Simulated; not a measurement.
**GaH4+ (triplet): correlated methods under varied settings at distance Ga1–H4 = 1.305 Å**

What do other methods and options give for GaH4+ (triplet) at this geometry, and how long do they take?

Program: an electronic-structure code, Gaussian basis. Level of theory: the settings change from run to run. These are calculated values, not measurements.

29 further runs of the same task are left out: 10 for a known fault of the program, 12 that didn't finish, 7 set aside as unsound or not needed. Runs told in other sessions of the task aren't counted.

## Step 1: The system

The geometry derives from a PBE0/def2-TZVP stationary point (not a proven minimum). One bond is set to the value named and the two fragments are kept rigid. No spin-orbit coupling is included. The filled d shell of Ga may be among the frozen orbitals whatever the setting's name suggests.

5 atoms, charge 1, spin multiplicity 3.

Atoms are counted from 1 here; the program's logs count them from 0.

Bond lengths: Ga1–H2 1.643 Å, Ga1–H3 1.643 Å, Ga1–H4 1.305 Å, Ga1–H5 1.643 Å. Angles: H2–Ga1–H3 69.0°, H2–Ga1–H4 132.8°, H2–Ga1–H5 132.8°, H3–Ga1–H4 132.8°, H3–Ga1–H5 132.8°, H4–Ga1–H5 69.0°.

## Step 2: MRCISD+Q(relaxed)(4,4)/cc-pVDZ

in.yaml reads:

```yaml
crystal:
  periodic: [false, false, false]
  atoms:
    - {symbol: Ga, position_ang: [-0.001839, 0.001835, -0.003821]}
    - {symbol: H, position_ang: [0.650665, 0.665940, 1.350048]}
    - {symbol: H, position_ang: [-0.664354, -0.652259, 1.350060]}
    - {symbol: H, position_ang: [-0.521335, 0.520068, -1.082979]}
    - {symbol: H, position_ang: [0.662257, -0.660671, -1.352828]}
basis:
  gaussian: {orbitals: cc-pVDZ}
total_charge: 1
magnetization: {spin_polarized: false, initial_magnetization: 2}
correlation: {method: fic_mrcisd_q_relaxed, electrons: outside_noble_gas, active_space: {window: {electrons: 4, orbitals: 4}}}
accuracy: high
scf: {lower_state_search: full}
```

Started as:

```sh
dft run in.yaml --threads 1 --pin off --events-out ev --progress --plain --max-ram 2393MiB
```

What it wrote (excerpt; [...] marks lines left out):

```text
Functional definition: HF
  name "HF"
  cite "Fock, Z. Phys. 61, 126 (1930) doi:10.1007/BF01340294"
  parent pbe
[...]
1035 factors; integrals over basis functions are off by at most 4.4e-9 eV
[...]
mean field -52382.25618564 eV, -1925.0124088537 hartree, gradient 1.8e-8 eV, S^2 2.000000; 6 other end points of the search recorded, 0 dependent functions left out
reference -52382.25618564 eV, -1925.0124088537 hartree; 18, 16 occupied and 29, 31 virtual orbitals, 1035 factors
state -52382.80505971 eV, -1925.0325796038 hartree
contracted CI cycle   1: correlation -0.00000000 eV, -0.0000000000 hartree, residual 1.05e1 eV
contracted CI cycle   2: correlation -1.98189428 eV, -0.0728332715 hartree, residual 2.13e0 eV
contracted CI cycle   3: correlation -2.08309284 eV, -0.0765522498 hartree, residual 8.05e-1 eV
contracted CI cycle   4: correlation -2.10094504 eV, -0.0772083063 hartree, residual 4.01e-1 eV
contracted CI cycle   5: correlation -2.10575142 eV, -0.0773849373 hartree, residual 1.98e-1 eV
contracted CI cycle   6: correlation -2.10702964 eV, -0.0774319109 hartree, residual 1.04e-1 eV
contracted CI cycle   7: correlation -2.10735658 eV, -0.0774439259 hartree, residual 5.25e-2 eV
contracted CI cycle   8: correlation -2.10742877 eV, -0.0774465790 hartree, residual 2.10e-2 eV
contracted CI cycle   9: correlation -2.10743884 eV, -0.0774469489 hartree, residual 6.98e-3 eV
contracted CI cycle  10: correlation -2.10743992 eV, -0.0774469886 hartree, residual 2.33e-3 eV
contracted CI cycle  11: correlation -2.10744005 eV, -0.0774469933 hartree, residual 8.57e-4 eV
contracted CI cycle  12: correlation -2.10744006 eV, -0.0774469939 hartree, residual 3.26e-4 eV
contracted CI cycle  13: correlation -2.10744007 eV, -0.0774469940 hartree, residual 1.28e-4 eV
contracted CI cycle  14: correlation -2.10744007 eV, -0.0774469940 hartree, residual 4.76e-5 eV
contracted CI cycle  15: correlation -2.10744007 eV, -0.0774469940 hartree, residual 1.85e-5 eV
state -52382.80505971 eV, -1925.0325796038 hartree; corrected -52385.03967279 eV, -1925.1147001197 hartree
Total energy: -52385.03967279 eV, -1925.1147001197 hartree
```

It took 2.5 s on 1 thread of INTEL XEON PLATINUM 8581C at 2.30GHz, shared host.

From the report: 18 determinants; active occupations 1.97, 1.00, 1.00, 0.03.

## Step 3: MRCISD+Q(8,6)/STO-3G

Edit in.yaml of step 2 so:

```diff
@@ -9,7 +9,6 @@
 basis:
-  gaussian: {orbitals: cc-pVDZ}
+  gaussian: {orbitals: STO-3G}
 total_charge: 1
 magnetization: {spin_polarized: false, initial_magnetization: 2}
-correlation: {method: fic_mrcisd_q_relaxed, electrons: outside_noble_gas, active_space: {window: {electrons: 4, orbitals: 4}}}
+correlation: {method: fic_mrcisd_q, electrons: all, active_space: {window: {electrons: 8, orbitals: 6}}}
 accuracy: high
-scf: {lower_state_search: full}
```

Launched as before.

What it wrote (excerpt; [...] marks lines left out):

```text
Functional definition: HF
  name "HF"
  cite "Fock, Z. Phys. 61, 126 (1930) doi:10.1007/BF01340294"
  parent pbe
[...]
285 factors; integrals over basis functions are off by at most 3.6e-9 eV
[...]
mean field -51778.94553100 eV, -1902.8411512343 hartree, gradient 3.0e-8 eV, S^2 2.000000; 19 other end points of the search recorded, 0 dependent functions left out
reference -51778.94553100 eV, -1902.8411512343 hartree; 18, 16 occupied and 4, 6 virtual orbitals, 285 factors
state -51779.63120478 eV, -1902.8663492810 hartree
contracted CI cycle   1: correlation 0.00000000 eV, 0.0000000000 hartree, residual 7.55e0 eV
contracted CI cycle   2: correlation -1.43216225 eV, -0.0526309918 hartree, residual 2.24e0 eV
contracted CI cycle   3: correlation -1.51743529 eV, -0.0557647183 hartree, residual 6.98e-1 eV
[...]
contracted CI cycle  19: correlation -1.71064189 eV, -0.0628649298 hartree, residual 7.65e-4 eV
contracted CI cycle  20: correlation -1.71064190 eV, -0.0628649303 hartree, residual 5.08e-4 eV
contracted CI cycle  21: correlation -1.71064191 eV, -0.0628649305 hartree, residual 3.61e-4 eV
contracted CI cycle  22: correlation -1.71064191 eV, -0.0628649307 hartree, residual 3.46e-4 eV
contracted CI cycle  23: correlation -1.71064191 eV, -0.0628649308 hartree, residual 2.70e-4 eV
contracted CI cycle  24: correlation -1.71064191 eV, -0.0628649308 hartree, residual 1.45e-4 eV
contracted CI cycle  25: correlation -1.71064191 eV, -0.0628649309 hartree, residual 8.43e-5 eV
contracted CI cycle  26: correlation -1.71064192 eV, -0.0628649309 hartree, residual 4.31e-5 eV
state -51779.04173802 eV, -1902.8446867772 hartree; corrected -51780.86665274 eV, -1902.9117511562 hartree
state -51779.63120478 eV, -1902.8663492810 hartree; corrected -51781.24837804 eV, -1902.9257793021 hartree
[...]
Total energy: -51781.24837804 eV, -1902.9257793021 hartree
```

Wall time 4.5 s (1 thread of INTEL XEON PLATINUM 8581C at 2.30GHz, shared host).

From the report: 112 determinants; active occupations 2.00, 1.98, 1.93, 1.02, 1.02, 0.05.

## Step 4: MP2 on UHF/cc-pVDZ

Edit in.yaml of step 3 so:

```diff
@@ -9,6 +9,7 @@
 basis:
-  gaussian: {orbitals: STO-3G}
+  gaussian: {orbitals: cc-pVDZ, fitting: {mean_field: def2-universal-jkfit}}
 total_charge: 1
-magnetization: {spin_polarized: false, initial_magnetization: 2}
-correlation: {method: fic_mrcisd_q, electrons: all, active_space: {window: {electrons: 8, orbitals: 6}}}
-accuracy: high
+magnetization: {spin_polarized: true, initial_magnetization: 2}
+correlation: {method: mp2, electrons: outside_noble_gas}
+scf: {lower_state_search: light}
+output: {forces: true}
```

Launched as before.

What it wrote (excerpt; [...] marks lines left out):

```text
Functional definition: HF
  name "HF"
  cite "Fock, Z. Phys. 61, 126 (1930) doi:10.1007/BF01340294"
  parent pbe
[...]
338 factors; integrals over basis functions are off by at most 4.0e-1 eV
[...]
mean field -52382.56536211 eV, -1925.0237708794 hartree, gradient 1.0e-6 eV, S^2 2.035776; 0 other end points of the search recorded, 0 dependent functions left out
14 core orbitals not correlated: weight in the atoms' cores, before any rotation towards them, 0.995 or more for the frozen orbitals, at most 0.003 for the correlated occupied ones
reference -52382.56536211 eV, -1925.0237708794 hartree; 4, 2 occupied and 29, 31 virtual orbitals, 338 factors
second order -1.71665150 eV of doubles, -0.00000000 eV of singles
[...]
Total energy: -52384.28201361 eV, -1925.0868566584 hartree
Atom 0 at    -0.001839     0.001835    -0.003821 Å, force     2.045602    -2.040607     6.660036 eV/Å
Atom 1 at     0.650665     0.665940     1.350048 Å, force     0.125897    -0.153373     0.166808 eV/Å
Atom 2 at    -0.664354    -0.652259     1.350060 Å, force     0.153678    -0.125525     0.166807 eV/Å
Atom 3 at    -0.521335     0.520068    -1.082979 Å, force    -2.840461     2.833552    -6.247779 eV/Å
Atom 4 at     0.662257    -0.660671    -1.352828 Å, force     0.515283    -0.514047    -0.745872 eV/Å
Dipole moment:     0.094989    -0.094760    -0.017440 e Å
```

It took 0.33 s on 1 thread of INTEL XEON PLATINUM 8581C at 2.30GHz, shared host.

From the report: ⟨S²⟩ of the determinant 2.036 (pure triplet: 2.00).

## Step 5: BCCD(T)/cc-pVDZ

in.yaml reads:

```yaml
crystal:
  periodic: [false, false, false]
  atoms:
    - {symbol: Ga, position_ang: [-0.001839, 0.001835, -0.003821]}
    - {symbol: H, position_ang: [0.650665, 0.665940, 1.350048]}
    - {symbol: H, position_ang: [-0.664354, -0.652259, 1.350060]}
    - {symbol: H, position_ang: [-0.521335, 0.520068, -1.082979]}
    - {symbol: H, position_ang: [0.662257, -0.660671, -1.352828]}
basis:
  gaussian: {orbitals: cc-pVDZ}
total_charge: 1
magnetization: {spin_polarized: false, initial_magnetization: 2}
hamiltonian: {xc: {name: PBE0}}
correlation: {method: bccd_t, electrons: outside_noble_gas}
scf: {omitted_lower_state_checks: [cluster_reference]}
output: {forces: true}
```

Launched as before.

What it wrote (excerpt; [...] marks lines left out):

```text
Functional definition: PBE0
  name "PBE0"
  cite "Adamo & Barone, J. Chem. Phys. 110, 6158 (1999) doi:10.1063/1.478522"
  cite "Perdew, Burke & Ernzerhof, Phys. Rev. Lett. 77, 3865 (1996) doi:10.1103/PhysRevLett.77.3865"
  parent pbe
[...]
494 factors; integrals over basis functions are off by at most 2.3e-3 eV
[...]
mean field -52420.62628819 eV, -1926.4224841142 hartree, gradient 5.2e-6 eV, S^2 2.000000; 0 other end points of the search recorded, 0 dependent functions left out
14 core orbitals not correlated: weight in the atoms' cores, before any rotation towards them, 0.995 or more for the frozen orbitals, at most 0.003 for the correlated occupied ones
reference -52381.91193450 eV, -1924.9997578577 hartree; 4, 2 occupied and 29, 31 virtual orbitals, 494 factors
second order -1.97376682 eV of doubles, -0.26913719 eV of singles
cycle   1  -2.68252145 eV  change   -4.3e-1 eV  update   5.2e-2
[...]
cycle  12  -2.84935274 eV  change    7.4e-7 eV  update   1.0e-6
perturbative correction -0.04393368 eV, -0.0016145331 hartree
[...]
Total energy: -52384.80522092 eV, -1925.1060841725 hartree
Atom 0 at    -0.001839     0.001835    -0.003821 Å, force     2.152705    -2.147452     6.580888 eV/Å
Atom 1 at     0.650665     0.665940     1.350048 Å, force     0.200686    -0.044156     0.259077 eV/Å
Atom 2 at    -0.664354    -0.652259     1.350060 Å, force     0.044643    -0.200576     0.259078 eV/Å
Atom 3 at    -0.521335     0.520068    -1.082979 Å, force    -2.908711     2.901637    -6.335996 eV/Å
Atom 4 at     0.662257    -0.660671    -1.352828 Å, force     0.510678    -0.509453    -0.763047 eV/Å
Dipole moment:     0.082481    -0.082282    -0.015247 e Å
Checks for a lower state left out: cluster_reference
```

Wall time 3 s (1 thread of INTEL XEON PLATINUM 8581C at 2.30GHz, shared host).

From the report: correlation -2.8933 eV; largest double amplitude 0.04.

## Step 6: CISD/def2-SVPD

Edit in.yaml of step 5 so:

```diff
@@ -9,8 +9,6 @@
 basis:
-  gaussian: {orbitals: cc-pVDZ}
+  gaussian: {orbitals: def2-SVPD}
 total_charge: 1
 magnetization: {spin_polarized: false, initial_magnetization: 2}
-hamiltonian: {xc: {name: PBE0}}
-correlation: {method: bccd_t, electrons: outside_noble_gas}
-scf: {omitted_lower_state_checks: [cluster_reference]}
+correlation: {active_space: {ras: {orbitals: [2, 2, 52], electrons: 6, max_holes: 2, max_particles: 2}, fixed_orbitals: true}}
 output: {forces: true}
```

Same command.

What it wrote (excerpt; [...] marks lines left out):

```text
Functional definition: HF
  name "HF"
  cite "Fock, Z. Phys. 61, 126 (1930) doi:10.1007/BF01340294"
  parent pbe
[...]
679 factors; integrals over basis functions are off by at most 1.3e-3 eV
[...]
mean field -52376.47199032 eV, -1924.7998435964 hartree, gradient 2.9e-6 eV, S^2 2.000000; 2 other end points of the search recorded, 0 dependent functions left out
reference -52376.47199032 eV, -1924.7998435964 hartree; 18, 16 occupied and 52, 54 virtual orbitals, 679 factors
state -52379.18819116 eV, -1924.8996621364 hartree
[...]
Total energy: -52379.18819116 eV, -1924.8996621364 hartree
Atom 0 at    -0.001839     0.001835    -0.003821 Å, force     2.189996    -2.184654     6.628507 eV/Å
Atom 1 at     0.650665     0.665940     1.350048 Å, force     0.171891    -0.073176     0.231219 eV/Å
Atom 2 at    -0.664354    -0.652259     1.350060 Å, force     0.073593    -0.171712     0.231219 eV/Å
Atom 3 at    -0.521335     0.520068    -1.082979 Å, force    -2.920492     2.913390    -6.371390 eV/Å
Atom 4 at     0.662257    -0.660671    -1.352828 Å, force     0.485011    -0.483848    -0.719554 eV/Å
Dipole moment:     0.082304    -0.082105    -0.016533 e Å
```

It took 5.5 s on 1 thread of INTEL XEON PLATINUM 8581C at 2.30GHz, shared host; peak memory 0.39 GiB.

From the report: 53,980 determinants.

## Step 7: All runs side by side

Where basis and cores are those of an earlier FCI/cc-pVDZ run (-52385.0148 eV), and the records show the same count of frozen orbitals and kind of state, the miss against it is given; a blank cell means that this couldn't be shown.

| level | correlated | functions | energy (eV) | from FCI (meV) | time |
| --- | --- | --- | --- | --- | --- |
| MRCISD+Q(relaxed)(4,4)/cc-pVDZ | outside noble gas | 47 | -52385.0397 | -24.8 | 2.5 s |
| MRCISD+Q(8,6)/STO-3G | all | 22 | -51781.2484 |  | 4.5 s |
| MP2 on UHF/cc-pVDZ | outside noble gas | 47 | -52384.2820 | 732.8 | 0.33 s |
| BCCD(T)/cc-pVDZ (on PBE0 orbitals) | outside noble gas | 47 | -52384.8052 | 209.6 | 3 s |
| CISD/def2-SVPD | outside noble gas | 70 | -52379.1882 |  | 5.5 s |

## Step 8: What came out

| quantity | value |
| --- | --- |
| runs | 5 |
| quickest | MP2 on UHF/cc-pVDZ, 0.33 s |
| slowest | CISD/def2-SVPD, 5.5 s |

In words: Total energies in different bases, with other cores or another treatment of relativity can't be set against each other. «valence» and «outside noble gas» are the program's key words; the logs give how many orbitals each freezes, and for Ga to Kr the 3d shell needn't follow the word's plain sense. CISD/def2-SVPD took 17 times as long as MP2 on UHF/cc-pVDZ; the jobs differ in more than the method. Among the correlated runs with a miss given, it spans -25 to +733 meV. Cores frozen from Kohn-Sham orbitals shift the total energy.

Hardware for the timed runs behind this: one thread of Intel Xeon Platinum 8581C. The machines were shared, and the program was a development build.
